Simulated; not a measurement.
# CS2: under pressure, part 2 of 4

Aim: for CS2, follow cell and modes under pressure.

DFT PBE+D3(BJ), scalar-relativistic, plane waves, PAW.

## 3. The cell under 5 GPa

What is minimised here is the enthalpy; the energy can go up as the cell is squeezed.

input.yaml reads:

```yaml
crystal:
  lattice:
    - [2.7451734812, -2.4961396623, 0.0]
    - [2.7451734812, 2.4961396623, 0.0]
    - [0.0, 0.0, 8.2184327824]
  atoms:
    - { symbol: C, position: [0.0, 0.0, 0.0] }
    - { symbol: C, position: [0.5, 0.5, 0.5] }
    - { symbol: S, position: [0.7733060997, 0.2266939003, 0.1299784857] }
    - { symbol: S, position: [0.7266939003, 0.2733060997, 0.6299784857] }
    - { symbol: S, position: [0.2733060997, 0.7266939003, 0.3700215143] }
    - { symbol: S, position: [0.2266939003, 0.7733060997, 0.8700215143] }
basis:
  ecutwfc: 420
kpoints:
  mp_grid: { grid: [6, 6, 4] }
hamiltonian:
  xc: pbe
  dispersion: d3bj
scf:
  occupations: { method: gaussian, width: 0.1 }
output:
  forces: true
  stress: true
  eigenvalues: true
relax:
  adjacent_minimum: "off"
  f_tol: 0.05
  max_steps: 60
  cell: { stress_tol: 0.3, p_target: 5.0 }
```

Command:

```sh
> dft run input.yaml --threads 4 --pin off --max-ram 10240MiB --backend cpu --events-out ev --progress --plain --runs-dir out
```

Standard output:

```text
Warning: RAYON_NUM_THREADS=4 ignored (pool sized by the plan → 4); use --threads N
Engine: dft, x86_64-unknown-linux-gnu
Pseudopotentials: kind: paw
Pseudopotential: C, paw, valence charge 4, recommended cutoff 420 eV (normal), C.paw
Pseudopotential: S, paw, valence charge 6, recommended cutoff 420 eV (normal), S.paw
Functional definition: PBE
  parameter kappa = 0.804
  parameter beta = 0.06672455060314922
  exchange = pbe_x(kappa = kappa, mu = beta*pi^2/3)
  correlation = pbe_c(beta = beta)
Crystal: 6 atoms, lattice volume = 112.631 Å³
Basis set: ecut = 420 eV, 2207 PW (Γ), exchange–correlation on 50×50×120 points (8 copies of the dense FFT grid, shifted against one another)
Bands: 22, of which v1, the nominal top of the filled ones, is band 16 counted from 1 (15 counted from 0)
Symmetry: 8 space group operations
Space group: Cmce (ITA 64), of the structure as read, at distance tolerance 4.8e-5 Å
k-points: 39 of 144
Non-local potential: C, projectors of the file, l = 0: 2, l = 1: 2, l = 2: 1
Non-local potential: S, projectors of the file, l = 0: 2, l = 1: 2, l = 2: 2
PAW form: soft (Blöchl's): semilocal exchange-correlation on the pseudo side does not see the compensation charge
PAW one-centre angular grid: C, 110 points (default); XC on 64 Gauss nodes
PAW one-centre angular grid: S, 110 points (default); XC on 64 Gauss nodes
Initial density: superposition of atomic densities (neutral atoms: chi_scale 0, normalization atom), corrected by the library's trained network
Initial wavefunctions: pseudopotential atomic-orbital guess
Functional: x = pbe(κ = 0.804, μ = 0.2195149727645171), c = pbe(β = 0.06672455060314922)
SCF iter   1: F=—  HF=-4108.757774 eV  |F-HF|=—  |Δ(HF+E_count)|=         —  Δρ=2.49e-3  dr2=7.68e-3  ethr=1.77e-3  ⟨swp⟩=6.0  Hψ=4573  notcnv=0
preconditioner: auto → none  [insulator: Δε(μ)=1.711 eV  Ē_g=10.458 eV  σ=0.100 eV  W_gap=1.00  n_scr=16 (ndim 8)  ℏωp=19.8 eV  f_vac=0.000  D(μ)=0.00/eV (n_scr^D=0)  ε∞_Penn≈4.6]
SCF iter   2: F=—  HF=-4108.744303 eV  |F-HF|=—  |Δ(HF+E_count)|=   1.35e-2  Δρ=1.09e-3  dr2=1.40e-3  ethr=2.40e-5  ⟨swp⟩=2.4  Hψ=1659  notcnv=0
SCF iter   3: F=—  HF=-4108.745286 eV  |F-HF|=—  |Δ(HF+E_count)|=   9.82e-4  Δρ=2.88e-4  dr2=1.83e-4  ethr=4.37e-6  ⟨swp⟩=2.0  Hψ=1248  notcnv=0
SCF iter   4: F=—  HF=-4108.745267 eV  |F-HF|=—  |Δ(HF+E_count)|=   1.84e-5  Δρ=1.08e-4  dr2=9.06e-6  ethr=5.70e-7  ⟨swp⟩=2.0  Hψ=1236  notcnv=0
SCF iter   5: F=—  HF=-4108.745364 eV  |F-HF|=—  |Δ(HF+E_count)|=   9.69e-5  Δρ=3.08e-5  dr2=1.74e-6  ethr=2.83e-8  ⟨swp⟩=2.2  Hψ=1325  notcnv=0
SCF iter   6: F=-4108.745364 eV  HF=-4108.745364 eV  |F-HF|=1.13e-8  |Δ(HF+E_count)|=   1.35e-7  Δρ=6.05e-6  dr2=4.75e-8  ethr=3.13e-10  ⟨swp⟩=8.1  Hψ=4529  notcnv=0
SCF 1 converged in 6 iterations: F = -4108.745364 eV  dr2 = 4.75e-8
relax step   1: F+E_penalty+E_count = -4108.74536399 eV  Δ(F+E_penalty+E_count) = +0.000e0 eV  max|allowed force component| = 3.944e-2 eV/Å  Δτ_max = 0.0000 Å  P = +5.090 GPa  Ω = 112.631 Å³  (6 SCF iters, dr2 threshold 1.00e-7 eV, accepted)
Initial density: handed on by an earlier stage of this run
Initial wavefunctions: pseudopotential atomic-orbital guess (no wavefunctions were taken with the density)
iter 1 solved again at ethr=1.38e-6 eV; its pass at ethr=3.10e-3 eV (dr2=4.41e-4 eV) is discarded
SCF iter   1: F=—  HF=-4108.745294 eV  |F-HF|=—  |Δ(HF+E_count)|=         —  Δρ=5.92e-6  dr2=3.92e-8  ethr=1.38e-6  ⟨swp⟩=3.0  Hψ=6954  notcnv=0
eigensolver tolerance schedule: the retry pair's looser diagonalisation over-reported the residual by 11244.12 of it (diagonalisation noise at an unbounded share of the residual, at the tolerance the schedule requests for it); recorded, not acted on — ethr = c·dr2/N_el stays at c = 1.0e-1
preconditioner: auto → none  [insulator: Δε(μ)=1.715 eV  Ē_g=10.455 eV  σ=0.100 eV  W_gap=1.00  n_scr=16 (ndim 8)  ℏωp=19.8 eV  f_vac=0.000  D(μ)=0.00/eV (n_scr^D=0)  ε∞_Penn≈4.6]
SCF iter   2: F=—  HF=-4108.745364 eV  |F-HF|=—  |Δ(HF+E_count)|=   7.04e-5  Δρ=3.20e-6  dr2=7.30e-9  ethr=1.23e-10  ⟨swp⟩=3.5  Hψ=1908  notcnv=0
iter 3 did not close the SCF: its close was put off for the readings that it lacked (scf_convergence_deferred on its scf_iter line)
SCF iter   3: F=-4108.745364 eV  HF=-4108.745364 eV  |F-HF|=4.67e-10  |Δ(HF+E_count)|=   5.16e-9  Δρ=7.38e-7  dr2=4.19e-10  ethr=2.28e-11  ⟨swp⟩=2.2  Hψ=1456  notcnv=0
iter 4 did not close the SCF: its close was put off for the readings that it lacked (scf_convergence_deferred on its scf_iter line)
SCF iter   4: F=-4108.745364 eV  HF=-4108.745364 eV  |F-HF|=1.06e-10  |Δ(HF+E_count)|=  4.92e-10  Δρ=2.70e-7  dr2=3.76e-11  ethr=1.31e-12  ⟨swp⟩=2.0  Hψ=1335  notcnv=0
iter 5 did not close the SCF: its close was put off for the readings that it lacked (scf_convergence_deferred on its scf_iter line)
SCF iter   5: F=-4108.745364 eV  HF=-4108.745364 eV  |F-HF|=2.73e-12  |Δ(HF+E_count)|=  1.19e-10  Δρ=6.47e-8  dr2=2.95e-12  ethr=1.00e-12  ⟨swp⟩=1.1  Hψ=915  notcnv=0
SCF iter   6: F=-4108.745364 eV  HF=-4108.745364 eV  |F-HF|=9.09e-13  |Δ(HF+E_count)|=  9.09e-13  Δρ=2.35e-8  dr2=3.58e-13  ethr=1.00e-12  ⟨swp⟩=2.2  Hψ=2145  notcnv=0
SCF 2 converged in 6 iterations: F = -4108.745364 eV  dr2 = 3.58e-13
relax step   2: F+E_penalty+E_count = -4108.74536402 eV  Δ(F+E_penalty+E_count) = -2.600e-8 eV  max|allowed force component| = 3.959e-2 eV/Å  Δτ_max = 0.0000 Å  P = +5.091 GPa  Ω = 112.631 Å³  stress off target by 1.61e-1 GPa  SCF on the basis re-selected at this cell (its energy is not comparable with the rows above)  (6 SCF iters)
basis re-selected at this cell: Δ(F+E_penalty+E_count) = -2.600e-8 eV, ΔP = +0.001 GPa vs the last step (what re-selecting the basis moved, of the pressure what is left beyond the Pulay correction that the steps carried, after the strain that the cell walked since its last selection, with what the two solves' SCF thresholds leave and, on support functions, any second-order correction that the steps lacked; it is no measure of the basis error at this ecutwfc). This SCF's stress stands 1.61e-1 GPa from its target on what of the cell is left free (relax.cell.stress_tol is 3.00e-1 GPa) and its largest allowed force component is 3.96e-2 eV/Å (relax.f_tol is 5.00e-2 eV/Å): within both
SCF converged after 6 iterations
Free energy (F): -4108.745364 eV
Harris-Foulkes:  -4108.745364 eV  (|F-HF|=9.09e-13)
Internal energy: -4108.745364 eV  (E = F + TS)
E sigma→0 (E₀):  -4108.745364 eV
Fermi energy:    4.697303 eV
--- Per-component energies (eV) ---
  E_band       = -80.634688
  E_kinetic    = 600.603670
  E_local      = -864.164606  (includes V_loc(G=0)·N_el)
  E_nonlocal   = 172.525409
  E_hartree    = 252.832445
  E_xc         = -479.981005
  E_vxc        = -462.327138  (∫ρ·V_xc dr)
  E_paw        = -2599.630276  (= ΣΔE_a)
  E_vpaw       = -32.936939  (= ΣTr[D̂ρ^β])
  E_aug_tail   = 0.000020  (compensation charges beyond the density's cutoff)
  E_ewald      = -1189.528542
  E_disp       = -1.402479  (pairwise vdW)
  E_smearing   = -0.000000  (= −TS)
  E_closure    = -0.000000  (closes the sum)
  Σ components = -4108.745364   (vs F -4108.745364, Δ=0.00e0)
--- Forces (eV/Å), atoms counted from 1 ---
  atom   1  C     -0.00000000     0.00000000     0.00000000
  atom   2  C      0.00000000    -0.00000000     0.00000000
  atom   3  S     -0.00000000     0.00818720     0.03959372
  atom   4  S      0.00000000    -0.00818720     0.03959372
  atom   5  S     -0.00000000     0.00818720    -0.03959372
  atom   6  S      0.00000000    -0.00818720    -0.03959372
  max |Σ_I F_I| component: 2.78e-17 eV/Å
--- Stress (GPa, compression-positive) ---
        5.139139       0.000000      -0.000000
        0.000000       4.971808       0.000000
       -0.000000       0.000000       5.160573
  P = ⅓ Tr σ = 5.0905 GPa (50.905 kbar)
--- Band table (eV; the first three rows and the last of 39) ---
  k-point 0: bands = ["-12.3429", "-11.9473", "-9.9330", "-9.2689", "-3.6224", "-2.4027", "-2.1305", "-0.4164", "0.8897", "1.0297", "1.1339", "1.3892", "2.1481", "2.3537", "2.4220", "3.3619", "5.5521", "6.0110", "6.9146", "7.7503", "9.7584", "10.0336"]
  k-point 1: bands = ["-12.2949", "-12.0185", "-9.8242", "-9.3580", "-3.5322", "-2.8456", "-1.5974", "-0.5221", "0.7681", "0.9351", "1.1620", "1.3374", "2.2232", "2.4089", "2.5471", "3.1920", "5.7796", "6.1986", "6.7241", "7.4307", "10.0001", "10.3862"]
  k-point 2: bands = ["-12.1678", "-12.1678", "-9.5818", "-9.5818", "-3.2671", "-3.2671", "-0.9549", "-0.9549", "0.7646", "0.7646", "1.2391", "1.2391", "2.3679", "2.3679", "2.8499", "2.8499", "6.2672", "6.2672", "6.7566", "6.7566", "10.5894", "10.5894"]
  k-point 38: bands = ["-11.5034", "-11.5034", "-9.6091", "-9.6091", "-3.4284", "-3.4284", "-1.3410", "-1.3410", "-0.9981", "-0.9981", "-0.0532", "-0.0532", "1.9765", "1.9765", "2.5552", "2.5552", "7.1805", "7.1805", "7.7199", "7.7199", "9.7753", "9.7753"]
--- Relaxed structure (1 steps of the walk, 1 accepted, 1 SCFs on fresh bases) ---
  F+E_penalty+E_count = -4108.74536402 eV   max|allowed force component| = 3.959e-2 eV/Å   (the final SCF, on the basis selected at the relaxed cell)
  cell:  # Å, volume = 112.6309 Å³
    - [2.7451734812, -2.4961396623, 0.0]
    - [2.7451734812, 2.4961396623, 0.0]
    - [0.0, 0.0, 8.2184327824]
  atoms:
    - { symbol: C, position: [0.0, 0.0, 0.0] }
    - { symbol: C, position: [0.49999999999999994, 0.49999999999999994, 0.5] }
    - { symbol: S, position: [0.7733060996999999, 0.22669390029999997, 0.1299784857] }
    - { symbol: S, position: [0.7266939002999999, 0.2733060996999999, 0.6299784857] }
    - { symbol: S, position: [0.2733060996999999, 0.7266939002999999, 0.3700215143] }
    - { symbol: S, position: [0.22669390029999997, 0.7733060996999999, 0.8700215143] }
```

It took 7.5 s on 4 threads of Intel Xeon at 2.50GHz (Skylake/Cascade Lake), shared host; peak memory 0.47 GiB.

Step by step:

```
step  E - E(step 1) (eV/cell)  largest force component (eV/Å)  pressure (GPa)  volume (Å³)
   1                   0.0000                          0.0394            5.09       112.63
   2                   0.0000                          0.0396            5.09       112.63
```

Step 1 is the start. Step 2 repeats the geometry before it on a plane-wave basis chosen anew for that cell, so its energy need not be comparable with the rows above.

Lengths and angles in the start's conventional setting:

«Before» is this run's own start.

|  | before | after | change |
| --- | --- | --- | --- |
| a (Å) | 5.490 | 5.490 | 0.0 % |
| b (Å) | 4.992 | 4.992 | 0.0 % |
| c (Å) | 8.218 | 8.218 | 0.0 % |
| volume (Å³/atom) | 18.77 | 18.77 | 0.0 % |
| shortest distance (Å) | 1.556 | 1.556 | 0.0 % |
| space group (0.01 Å) | Cmce | Cmce | same |

The run keeps the 8 symmetry operations of the start, so it could not have lowered the symmetry.

(Part 2 of 4 ends here.)
